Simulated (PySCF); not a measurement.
# Solver options tried on B

Do solver options change the result for B, or only the number of cycles?

Computed with PySCF 2.14.0. Level: each script names its method and basis.

## (1) The atom

B: 1 atom, charge 0, spin multiplicity 2.

## (2) Base script

Input file input.py:

```python
from pyscf import gto, dft

mol = gto.M(
    atom='B 0 0 0',
    basis='pcseg-2',
    charge=0,
    spin=1,
    symmetry=True,
    verbose=4,
)
mf = dft.UKS(mol, xc='camb3lyp')
mf.kernel()
mf.dip_moment()
print('orbital energies (hartree):', [e[max(0, n-3):n+3].round(4) for e, n in zip(mf.mo_energy, mol.nelec)])
```

Started as:

```sh
python input.py
```

The log of this run is left out.

It gives: E(SCF) = -24.639420 Eh, 7 cycles, ⟨S²⟩ = 0.751.

## (3) Convergence threshold 1e-16 hartree

Edit 1 changes convergence threshold: default → 1e-16 hartree.

input.py, as its differences from that of step 2:

```diff
@@ -11,2 +11,3 @@
 mf = dft.UKS(mol, xc='camb3lyp')
+mf.conv_tol = 1e-16
 mf.kernel()
```

Started as:

```sh
python input.py
```

Log:

```text
[lines on the frontier levels of each cycle are left out]
PySCF version 2.14.0

[INPUT] verbose = 4
[INPUT] num. atoms = 1
[INPUT] num. electrons = 5
[INPUT] charge = 0
[INPUT] spin (= nelec alpha-beta = 2S) = 1
[INPUT] symmetry True subgroup None
[INPUT] Mole.unit = angstrom
[INPUT] Symbol           X                Y                Z      unit          X                Y                Z       unit  Magmom
[INPUT]  1 B      0.000000000000   0.000000000000   0.000000000000 AA    0.000000000000   0.000000000000   0.000000000000 Bohr   0.0

nuclear repulsion = 0
point group symmetry = SO3
symmetry origin: [0. 0. 0.]
symmetry axis x: [1. 0. 0.]
symmetry axis y: [0. 1. 0.]
symmetry axis z: [0. 0. 1.]
num. orbitals of irrep s+0 = 4
num. orbitals of irrep p-1 = 3
num. orbitals of irrep p+0 = 3
num. orbitals of irrep p+1 = 3
num. orbitals of irrep d-2 = 2
num. orbitals of irrep d-1 = 2
num. orbitals of irrep d+0 = 2
num. orbitals of irrep d+1 = 2
num. orbitals of irrep d+2 = 2
num. orbitals of irrep f-3 = 1
num. orbitals of irrep f-2 = 1
num. orbitals of irrep f-1 = 1
num. orbitals of irrep f+0 = 1
num. orbitals of irrep f+1 = 1
num. orbitals of irrep f+2 = 1
num. orbitals of irrep f+3 = 1
number of shells = 4
number of NR pGTOs = 46
number of NR cGTOs = 30
basis = pcseg-2
ecp = {}

******** <class 'pyscf.dft.uks_symm.SymAdaptedUKS'> ********
method = SymAdaptedUKS
initial guess = minao
damping factor = 0
level_shift factor = 0
DIIS = <class 'pyscf.scf.diis.CDIIS'>
diis_start_cycle = 1
diis_space = 8
diis_damp = 0
SCF conv_tol = 1e-16
SCF conv_tol_grad = None
SCF max_cycles = 50
direct_scf = True
direct_scf_tol = 1e-13
number electrons alpha = 3  beta = 2
XC library pyscf.dft.libxc version 7.0.0
    S. Lehtola, C. Steigemann, M. J.T. Oliveira, and M. A.L. Marques.,  SoftwareX 7, 1–5 (2018)
XC functionals = camb3lyp
    T. Yanai, D. P. Tew, and N. C. Handy.,  Chem. Phys. Lett. 393, 51 (2004)
radial grids:
    Treutler-Ahlrichs [JCP 102, 346 (1995); DOI:10.1063/1.469408] (M4) radial grids

becke partition: Becke, JCP 88, 2547 (1988); DOI:10.1063/1.454033
pruning grids: <function nwchem_prune>
grids dens level: 3
symmetrized grids: True
atomic radii adjust function: <function treutler_atomic_radii_adjust>
small_rho_cutoff = 0
Freeze 0 electrons in irreps []
    5 free electrons in irreps s+0 p-1 p+0 p+1 d-2 d-1 d+0 d+1 d+2 f-3 f-2 f-1 f+0 f+1 f+2 f+3
Set gradient conv threshold to 1e-08
tot grids = 14048
init E= -24.536145709694

cycle= 1 E= -24.6274505903598  delta_E= -0.0913  |g|= 0.0724  |ddm|= 0.494
cycle= 2 E= -24.6384325609339  delta_E= -0.011  |g|= 0.0232  |ddm|= 0.197
cycle= 3 E= -24.6392546779956  delta_E= -0.000822  |g|= 0.00736  |ddm|= 0.0515
cycle= 4 E= -24.6394198252  delta_E= -0.000165  |g|= 0.00064  |ddm|= 0.0347
cycle= 5 E= -24.6394204206909  delta_E= -5.95e-07  |g|= 8.88e-05  |ddm|= 0.00197
cycle= 6 E= -24.6394204359554  delta_E= -1.53e-08  |g|= 5.76e-06  |ddm|= 0.000334
cycle= 7 E= -24.6394204360116  delta_E= -5.62e-11  |g|= 3.74e-07  |ddm|= 2.38e-05
cycle= 8 E= -24.6394204360119  delta_E= -3.2e-13  |g|= 1.9e-08  |ddm|= 1.96e-06
cycle= 9 E= -24.6394204360119  delta_E= 1.07e-14  |g|= 9.12e-09  |ddm|= 6.89e-08
cycle= 10 E= -24.6394204360119  delta_E=    0  |g|= 6.79e-10  |ddm|= 5.87e-08
Extra cycle  E= -24.6394204360119  delta_E= -7.11e-15  |g|= 9.91e-11  |ddm|= 1.36e-09
converged SCF energy = -24.6394204360119  <S^2> = 0.75058906  2S+1 = 2.000589
Dipole moment(X, Y, Z, Debye):  0.00000,  0.00000,  0.00000
orbital energies (hartree): [array([-6.9313, -0.461 , -0.2463, -0.0475, -0.0475,  0.1226]), array([-6.9205, -0.4104, -0.0361, -0.0361, -0.0087])]
```

It took 1.2 s on 1 thread, shared host.

Result: E(SCF) = -24.639420 Eh (no change), 10 cycles, ⟨S²⟩ = 0.751.

## (4) Convergence threshold 1e-13 hartree

Edit 2 changes convergence threshold: default → 1e-13 hartree.

input.py, as its differences from that of step 2:

```diff
@@ -11,2 +11,3 @@
 mf = dft.UKS(mol, xc='camb3lyp')
+mf.conv_tol = 1e-13
 mf.kernel()
```

Started as:

```sh
python input.py
```

Log:

```text
[lines on the frontier levels of each cycle are left out]
PySCF version 2.14.0

[INPUT] verbose = 4
[INPUT] num. atoms = 1
[INPUT] num. electrons = 5
[INPUT] charge = 0
[INPUT] spin (= nelec alpha-beta = 2S) = 1
[INPUT] symmetry True subgroup None
[INPUT] Mole.unit = angstrom
[INPUT] Symbol           X                Y                Z      unit          X                Y                Z       unit  Magmom
[INPUT]  1 B      0.000000000000   0.000000000000   0.000000000000 AA    0.000000000000   0.000000000000   0.000000000000 Bohr   0.0

nuclear repulsion = 0
point group symmetry = SO3
symmetry origin: [0. 0. 0.]
symmetry axis x: [1. 0. 0.]
symmetry axis y: [0. 1. 0.]
symmetry axis z: [0. 0. 1.]
num. orbitals of irrep s+0 = 4
num. orbitals of irrep p-1 = 3
num. orbitals of irrep p+0 = 3
num. orbitals of irrep p+1 = 3
num. orbitals of irrep d-2 = 2
num. orbitals of irrep d-1 = 2
num. orbitals of irrep d+0 = 2
num. orbitals of irrep d+1 = 2
num. orbitals of irrep d+2 = 2
num. orbitals of irrep f-3 = 1
num. orbitals of irrep f-2 = 1
num. orbitals of irrep f-1 = 1
num. orbitals of irrep f+0 = 1
num. orbitals of irrep f+1 = 1
num. orbitals of irrep f+2 = 1
num. orbitals of irrep f+3 = 1
number of shells = 4
number of NR pGTOs = 46
number of NR cGTOs = 30
basis = pcseg-2
ecp = {}

******** <class 'pyscf.dft.uks_symm.SymAdaptedUKS'> ********
method = SymAdaptedUKS
initial guess = minao
damping factor = 0
level_shift factor = 0
DIIS = <class 'pyscf.scf.diis.CDIIS'>
diis_start_cycle = 1
diis_space = 8
diis_damp = 0
SCF conv_tol = 1e-13
SCF conv_tol_grad = None
SCF max_cycles = 50
direct_scf = True
direct_scf_tol = 1e-13
number electrons alpha = 3  beta = 2
XC library pyscf.dft.libxc version 7.0.0
    S. Lehtola, C. Steigemann, M. J.T. Oliveira, and M. A.L. Marques.,  SoftwareX 7, 1–5 (2018)
XC functionals = camb3lyp
    T. Yanai, D. P. Tew, and N. C. Handy.,  Chem. Phys. Lett. 393, 51 (2004)
radial grids:
    Treutler-Ahlrichs [JCP 102, 346 (1995); DOI:10.1063/1.469408] (M4) radial grids

becke partition: Becke, JCP 88, 2547 (1988); DOI:10.1063/1.454033
pruning grids: <function nwchem_prune>
grids dens level: 3
symmetrized grids: True
atomic radii adjust function: <function treutler_atomic_radii_adjust>
small_rho_cutoff = 0
Freeze 0 electrons in irreps []
    5 free electrons in irreps s+0 p-1 p+0 p+1 d-2 d-1 d+0 d+1 d+2 f-3 f-2 f-1 f+0 f+1 f+2 f+3
Set gradient conv threshold to 3.16228e-07
tot grids = 14048
init E= -24.536145709694

cycle= 1 E= -24.6274505903598  delta_E= -0.0913  |g|= 0.0724  |ddm|= 0.494
cycle= 2 E= -24.6384325609339  delta_E= -0.011  |g|= 0.0232  |ddm|= 0.197
cycle= 3 E= -24.6392546779956  delta_E= -0.000822  |g|= 0.00736  |ddm|= 0.0515
cycle= 4 E= -24.6394198252  delta_E= -0.000165  |g|= 0.00064  |ddm|= 0.0347
cycle= 5 E= -24.6394204206909  delta_E= -5.95e-07  |g|= 8.88e-05  |ddm|= 0.00197
cycle= 6 E= -24.6394204359554  delta_E= -1.53e-08  |g|= 5.76e-06  |ddm|= 0.000334
cycle= 7 E= -24.6394204360116  delta_E= -5.62e-11  |g|= 3.74e-07  |ddm|= 2.38e-05
cycle= 8 E= -24.6394204360119  delta_E= -3.2e-13  |g|= 1.9e-08  |ddm|= 1.96e-06
cycle= 9 E= -24.6394204360119  delta_E= 1.07e-14  |g|= 9.12e-09  |ddm|= 6.89e-08
Extra cycle  E= -24.6394204360119  delta_E= 7.11e-15  |g|= 2.42e-09  |ddm|= 4.86e-08
converged SCF energy = -24.6394204360119  <S^2> = 0.75058906  2S+1 = 2.000589
Dipole moment(X, Y, Z, Debye):  0.00000,  0.00000,  0.00000
orbital energies (hartree): [array([-6.9313, -0.461 , -0.2463, -0.0475, -0.0475,  0.1226]), array([-6.9205, -0.4104, -0.0361, -0.0361, -0.0087])]
```

Run time: 1.1 s. Hardware: 1 thread, shared host.

This run: E(SCF) = -24.639420 Eh (no change), 9 cycles, ⟨S²⟩ = 0.751.

## (5) Damping 0.95

Edit 3 changes damping: none → 0.95.

input.py, as its differences from that of step 2:

```diff
@@ -11,2 +11,4 @@
 mf = dft.UKS(mol, xc='camb3lyp')
+mf.damp = 0.95
+mf.diis_start_cycle = 8
 mf.kernel()
```

Started as:

```sh
python input.py
```

Log:

```text
[lines on the frontier levels of each cycle are left out]
PySCF version 2.14.0

[INPUT] verbose = 4
[INPUT] num. atoms = 1
[INPUT] num. electrons = 5
[INPUT] charge = 0
[INPUT] spin (= nelec alpha-beta = 2S) = 1
[INPUT] symmetry True subgroup None
[INPUT] Mole.unit = angstrom
[INPUT] Symbol           X                Y                Z      unit          X                Y                Z       unit  Magmom
[INPUT]  1 B      0.000000000000   0.000000000000   0.000000000000 AA    0.000000000000   0.000000000000   0.000000000000 Bohr   0.0

nuclear repulsion = 0
point group symmetry = SO3
symmetry origin: [0. 0. 0.]
symmetry axis x: [1. 0. 0.]
symmetry axis y: [0. 1. 0.]
symmetry axis z: [0. 0. 1.]
num. orbitals of irrep s+0 = 4
num. orbitals of irrep p-1 = 3
num. orbitals of irrep p+0 = 3
num. orbitals of irrep p+1 = 3
num. orbitals of irrep d-2 = 2
num. orbitals of irrep d-1 = 2
num. orbitals of irrep d+0 = 2
num. orbitals of irrep d+1 = 2
num. orbitals of irrep d+2 = 2
num. orbitals of irrep f-3 = 1
num. orbitals of irrep f-2 = 1
num. orbitals of irrep f-1 = 1
num. orbitals of irrep f+0 = 1
num. orbitals of irrep f+1 = 1
num. orbitals of irrep f+2 = 1
num. orbitals of irrep f+3 = 1
number of shells = 4
number of NR pGTOs = 46
number of NR cGTOs = 30
basis = pcseg-2
ecp = {}

******** <class 'pyscf.dft.uks_symm.SymAdaptedUKS'> ********
method = SymAdaptedUKS
initial guess = minao
damping factor = 0.95
level_shift factor = 0
DIIS = <class 'pyscf.scf.diis.CDIIS'>
diis_start_cycle = 8
diis_space = 8
diis_damp = 0
SCF conv_tol = 1e-09
SCF conv_tol_grad = None
SCF max_cycles = 50
direct_scf = True
direct_scf_tol = 1e-13
number electrons alpha = 3  beta = 2
XC library pyscf.dft.libxc version 7.0.0
    S. Lehtola, C. Steigemann, M. J.T. Oliveira, and M. A.L. Marques.,  SoftwareX 7, 1–5 (2018)
XC functionals = camb3lyp
    T. Yanai, D. P. Tew, and N. C. Handy.,  Chem. Phys. Lett. 393, 51 (2004)
radial grids:
    Treutler-Ahlrichs [JCP 102, 346 (1995); DOI:10.1063/1.469408] (M4) radial grids

becke partition: Becke, JCP 88, 2547 (1988); DOI:10.1063/1.454033
pruning grids: <function nwchem_prune>
grids dens level: 3
symmetrized grids: True
atomic radii adjust function: <function treutler_atomic_radii_adjust>
small_rho_cutoff = 0
Freeze 0 electrons in irreps []
    5 free electrons in irreps s+0 p-1 p+0 p+1 d-2 d-1 d+0 d+1 d+2 f-3 f-2 f-1 f+0 f+1 f+2 f+3
Set gradient conv threshold to 3.16228e-05
tot grids = 14048
init E= -24.536145709694

cycle= 1 E= -24.6274505903598  delta_E= -0.0913  |g|= 0.0724  |ddm|= 0.494
cycle= 2 E= -24.629023415526  delta_E= -0.00157  |g|= 0.0672  |ddm|= 0.0174
cycle= 3 E= -24.6303445958901  delta_E= -0.00132  |g|= 0.0626  |ddm|= 0.0155
cycle= 4 E= -24.6314616835982  delta_E= -0.00112  |g|= 0.0583  |ddm|= 0.0139
cycle= 5 E= -24.6324119250155  delta_E= -0.00095  |g|= 0.0545  |ddm|= 0.0125
cycle= 6 E= -24.6332247567484  delta_E= -0.000813  |g|= 0.051  |ddm|= 0.0114
cycle= 7 E= -24.6339236420672  delta_E= -0.000699  |g|= 0.0478  |ddm|= 0.0104
cycle= 8 E= -24.6389157089449  delta_E= -0.00499  |g|= 0.0158  |ddm|= 0.129
cycle= 9 E= -24.63935816257  delta_E= -0.000442  |g|= 0.00443  |ddm|= 0.0408
cycle= 10 E= -24.639416501099  delta_E= -5.83e-05  |g|= 0.00125  |ddm|= 0.0163
cycle= 11 E= -24.639420425127  delta_E= -3.92e-06  |g|= 7.99e-05  |ddm|= 0.00547
cycle= 12 E= -24.6394204359762  delta_E= -1.08e-08  |g|= 6.13e-06  |ddm|= 0.000301
cycle= 13 E= -24.6394204360114  delta_E= -3.53e-11  |g|= 6.66e-07  |ddm|= 1.95e-05
Extra cycle  E= -24.6394204360119  delta_E= -4.9e-13  |g|= 1.23e-07  |ddm|= 1.52e-06
converged SCF energy = -24.6394204360119  <S^2> = 0.75058904  2S+1 = 2.000589
Dipole moment(X, Y, Z, Debye):  0.00000,  0.00000,  0.00000
orbital energies (hartree): [array([-6.9313, -0.461 , -0.2463, -0.0475, -0.0475,  0.1226]), array([-6.9205, -0.4104, -0.0361, -0.0361, -0.0087])]
```

Run time: 1.3 s. Hardware: 1 thread, shared host.

This run: E(SCF) = -24.639420 Eh (no change), 13 cycles, ⟨S²⟩ = 0.751.

The script also starts DIIS later, which adds to the count of cycles.

## (6) Smearing width 0.01 hartree

Edit 4 changes smearing width: none → 0.01 hartree.

input.py, as its differences from that of step 2:

```diff
@@ -1,2 +1,2 @@
-from pyscf import gto, dft
+from pyscf import gto, dft, scf
 
@@ -11,2 +11,3 @@
 mf = dft.UKS(mol, xc='camb3lyp')
+mf = scf.addons.smearing_(mf, sigma=0.01, method='fermi')
 mf.kernel()
```

Started as:

```sh
python input.py
```

Log:

```text
PySCF version 2.14.0

[INPUT] verbose = 4
[INPUT] num. atoms = 1
[INPUT] num. electrons = 5
[INPUT] charge = 0
[INPUT] spin (= nelec alpha-beta = 2S) = 1
[INPUT] symmetry True subgroup None
[INPUT] Mole.unit = angstrom
[INPUT] Symbol           X                Y                Z      unit          X                Y                Z       unit  Magmom
[INPUT]  1 B      0.000000000000   0.000000000000   0.000000000000 AA    0.000000000000   0.000000000000   0.000000000000 Bohr   0.0

nuclear repulsion = 0
point group symmetry = SO3
symmetry origin: [0. 0. 0.]
symmetry axis x: [1. 0. 0.]
symmetry axis y: [0. 1. 0.]
symmetry axis z: [0. 0. 1.]
num. orbitals of irrep s+0 = 4
num. orbitals of irrep p-1 = 3
num. orbitals of irrep p+0 = 3
num. orbitals of irrep p+1 = 3
num. orbitals of irrep d-2 = 2
num. orbitals of irrep d-1 = 2
num. orbitals of irrep d+0 = 2
num. orbitals of irrep d+1 = 2
num. orbitals of irrep d+2 = 2
num. orbitals of irrep f-3 = 1
num. orbitals of irrep f-2 = 1
num. orbitals of irrep f-1 = 1
num. orbitals of irrep f+0 = 1
num. orbitals of irrep f+1 = 1
num. orbitals of irrep f+2 = 1
num. orbitals of irrep f+3 = 1
number of shells = 4
number of NR pGTOs = 46
number of NR cGTOs = 30
basis = pcseg-2
ecp = {}

******** <class 'pyscf.scf.smearing.SmearingSymAdaptedUKS'> ********
method = SmearingSymAdaptedUKS
initial guess = minao
damping factor = 0
level_shift factor = 0
DIIS = <class 'pyscf.scf.diis.CDIIS'>
diis_start_cycle = 1
diis_space = 8
diis_damp = 0
SCF conv_tol = 1e-09
SCF conv_tol_grad = None
SCF max_cycles = 50
direct_scf = True
direct_scf_tol = 1e-13
number electrons alpha = 3  beta = 2
XC library pyscf.dft.libxc version 7.0.0
    S. Lehtola, C. Steigemann, M. J.T. Oliveira, and M. A.L. Marques.,  SoftwareX 7, 1–5 (2018)
XC functionals = camb3lyp
    T. Yanai, D. P. Tew, and N. C. Handy.,  Chem. Phys. Lett. 393, 51 (2004)
radial grids:
    Treutler-Ahlrichs [JCP 102, 346 (1995); DOI:10.1063/1.469408] (M4) radial grids

becke partition: Becke, JCP 88, 2547 (1988); DOI:10.1063/1.454033
pruning grids: <function nwchem_prune>
grids dens level: 3
symmetrized grids: True
atomic radii adjust function: <function treutler_atomic_radii_adjust>
small_rho_cutoff = 0
Freeze 0 electrons in irreps []
    5 free electrons in irreps s+0 p-1 p+0 p+1 d-2 d-1 d+0 d+1 d+2 f-3 f-2 f-1 f+0 f+1 f+2 f+3
Set gradient conv threshold to 3.16228e-05
tot grids = 14048
init E= -24.536145709694
    sigma = 0.01  Optimized mu = -0.0649660175008  entropy = 2.70336737803
    Total E(T) = -24.5486503486221  Free energy = -24.5756840224024  E0 = -24.5621671855122
cycle= 1 E= -24.5486503486221  delta_E= -0.0125  |g|= 0.116  |ddm|= 0.194
    sigma = 0.01  Optimized mu = -0.119631006354  entropy = 2.70336725958
    Total E(T) = -24.5505104261688  Free energy = -24.5775440987646  E0 = -24.5640272624667
cycle= 2 E= -24.5505104261688  delta_E= -0.00186  |g|= 0.0532  |ddm|= 0.0791
    sigma = 0.01  Optimized mu = -0.102183198767  entropy = 2.70336727053
    Total E(T) = -24.5509796023959  Free energy = -24.5780132751011  E0 = -24.5644964387485
cycle= 3 E= -24.5509796023959  delta_E= -0.000469  |g|= 0.00111  |ddm|= 0.0236
    sigma = 0.01  Optimized mu = -0.102500432178  entropy = 2.7033672702
    Total E(T) = -24.5509798438373  Free energy = -24.5780135165393  E0 = -24.5644966801883
cycle= 4 E= -24.5509798438373  delta_E= -2.41e-07  |g|= 0.000141  |ddm|= 0.000769
    sigma = 0.01  Optimized mu = -0.102543748327  entropy = 2.70336727017
    Total E(T) = -24.5509798478475  Free energy = -24.5780135205492  E0 = -24.5644966841983
cycle= 5 E= -24.5509798478475  delta_E= -4.01e-09  |g|= 9.3e-06  |ddm|= 7.98e-05
    sigma = 0.01  Optimized mu = -0.102546023342  entropy = 2.70336727017
    Total E(T) = -24.5509798478748  Free energy = -24.5780135205765  E0 = -24.5644966842256
cycle= 6 E= -24.5509798478748  delta_E= -2.73e-11  |g|= 1.6e-07  |ddm|= 1.19e-05
    sigma = 0.01  Optimized mu = -0.102546116429  entropy = 2.70336727017
    Total E(T) = -24.5509798478748  Free energy = -24.5780135205765  E0 = -24.5644966842256
Extra cycle  E= -24.5509798478748  delta_E= 1.42e-14  |g|= 5.32e-08  |ddm|= 1.51e-07
converged SCF energy = -24.5509798478748  <S^2> = 3.1974423e-14  2S+1 = 1
Dipole moment(X, Y, Z, Debye):  0.00000,  0.00000,  0.00000
orbital energies (hartree): [array([-6.9703, -0.4603, -0.0865, -0.0865, -0.0865,  0.1156]), array([-6.9703, -0.4603, -0.0865, -0.0865, -0.0865])]
```

Run time: 1.1 s. Hardware: 1 thread, shared host.

This run: E(SCF) = -24.550980 Eh, 6 cycles, ⟨S²⟩ = 0.000.

Smearing with one chemical potential does not keep the typed spin. The energy is that at the smeared occupations, without the entropy term. Smearing with one chemical potential need not keep the typed spin, and ⟨S²⟩ has no meaning at fractional occupations. Both spins end with the same levels: the smearing has lost the typed open shell.

## (7) Comparison

```
                                run  E(SCF) (hartree)  from base (eV)  cycles  gap, α spin (eV)
                               base        -24.639420               0       7              5.41
convergence threshold 1e-16 hartree        -24.639420          0.0000      10              5.41
convergence threshold 1e-13 hartree        -24.639420          0.0000       9              5.41
                       damping 0.95        -24.639420          0.0000      13              5.41
        smearing width 0.01 hartree        -24.550980  not comparable       6               n/a
```

Wall time on 1 thread, shared host, start-up included: base 1 s; convergence threshold 1e-16 hartree 1.2 s; convergence threshold 1e-13 hartree 1.1 s; damping 0.95 1.3 s; smearing width 0.01 hartree 1.1 s.

Distance from each run's final energy (log10 hartree) by cycle:

```
                                run  cycle 1  cycle 2  cycle 3  cycle 5  cycle 8  cycle 12
                               base     -1.9     -3.0     -3.8     -7.8     done      done
convergence threshold 1e-16 hartree     -1.9     -3.0     -3.8     -7.8    < -11      done
convergence threshold 1e-13 hartree     -1.9     -3.0     -3.8     -7.8    < -11      done
                       damping 0.95     -1.9     -2.0     -2.0     -2.2     -3.3     -10.4
        smearing width 0.01 hartree     -2.6     -3.3     -6.6    -10.6     done      done
```

The SCF energy stays the same, to the digits that matter, with convergence threshold 1e-16 hartree or convergence threshold 1e-13 hartree or damping 0.95. The base needs 7 cycles and the run with damping 0.95 needs 13.
